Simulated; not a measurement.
Ge2Sb2Te5:

```
CELL_PARAMETERS angstrom
4.29406 0.00000 0.00000
-2.14703 3.71877 0.00000
0.00000 0.00000 17.10135
ATOMIC_POSITIONS crystal
Te 0.66667 0.33333 0.41989
Te 0.33333 0.66667 0.58011
Te 0.33333 0.66667 0.20154
Te 0.66667 0.33333 0.79846
Te 0.00000 0.00000 0.00000
Sb 0.00000 0.00000 0.32007
Sb 0.00000 0.00000 0.67993
Ge 0.66667 0.33333 0.10290
Ge 0.33333 0.66667 0.89711
```

The cell comes from a database or a generator and needn't be the stable form of this composition.

```yaml
Program: an electronic-structure code
Task: relaxation of cell and atoms
Functional: BLYP
Potentials_or_basis: built-in PAW
Cutoff: "420 eV (not typed: the program's choice for these potentials)"
k_mesh: 5 × 5 × 2
Occupations: fermi-dirac, width 0.05 eV
Spin: no spin polarisation
```

At the start: volume 30.34 Å³/atom.

**Question.** Where does the relaxation end?

**Answer.** It ends after 15 steps and the volume is 39.62 Å³/atom (+30.6 %); space group P-3m1 (No. 164, to 0.05 Å).

Step by step:
| step | energy change (eV) | largest force (eV/Å) | volume (Å³) |
| --- | --- | --- | --- |
| 1 | 0.0000 | 0.0827 | 273.09 |
| 2 | -0.3226 | 0.3541 | 312.50 |
| 3 | -0.4241 | 0.0890 | 307.89 |
| 4 | -0.4554 | 0.0566 | 309.83 |
| 5 | -0.4748 | 0.0244 | 316.85 |
| 6 | -0.4799 | 0.0187 | 322.92 |
| 7 | -0.4800 | 0.0215 | 324.53 |
| 8 | -0.4801 | 0.0021 | 325.14 |
| 9 | -0.4969 | 0.0020 | 325.14 |
| 10 | -0.5031 | 0.0128 | 331.06 |
| 11 | -0.5092 | 0.0139 | 341.59 |
| 12 | -0.5120 | 0.0161 | 352.82 |
| 13 | -0.5113 | 0.0059 | 358.28 |
| 14 | -0.5118 | 0.0044 | 356.55 |
| 15 | -0.5180 | 0.0047 | 356.55 |

Final structure:
```
CELL_PARAMETERS angstrom
4.42105 0.00000 0.00000
-2.21052 3.82874 0.00000
0.00000 0.00000 21.06397
ATOMIC_POSITIONS crystal
Te 0.66667 0.33333 0.34809
Te 0.33333 0.66667 0.65191
Te 0.33333 0.66667 0.16745
Te 0.66667 0.33333 0.83255
Te 0.00000 0.00000 0.00000
Sb 0.00000 0.00000 0.26809
Sb 0.00000 0.00000 0.73191
Ge 0.66667 0.33333 0.08598
Ge 0.33333 0.66667 0.91402
```

Caveat: the volume moved by over 15 %; the plane-wave basis is chosen anew once the cell has moved, so the energies of steps on either side of that aren't comparable; the PAW data sets come from PBE, with cores solved anew for the run's functional, which leaves a small shift of forces and pressure.

A run of the BLYP cell relaxation behind this (9 atoms in its input) took 81 s of wall time on 4 threads of Arm Neoverse V1, with a peak memory of 1.2 GiB. Launch command: `dft run input.yaml --threads 4 --pin off --max-ram 11264MiB --backend cpu --events-out ev --progress --plain --runs-dir out`. The host was shared with other jobs. The program was a development build.
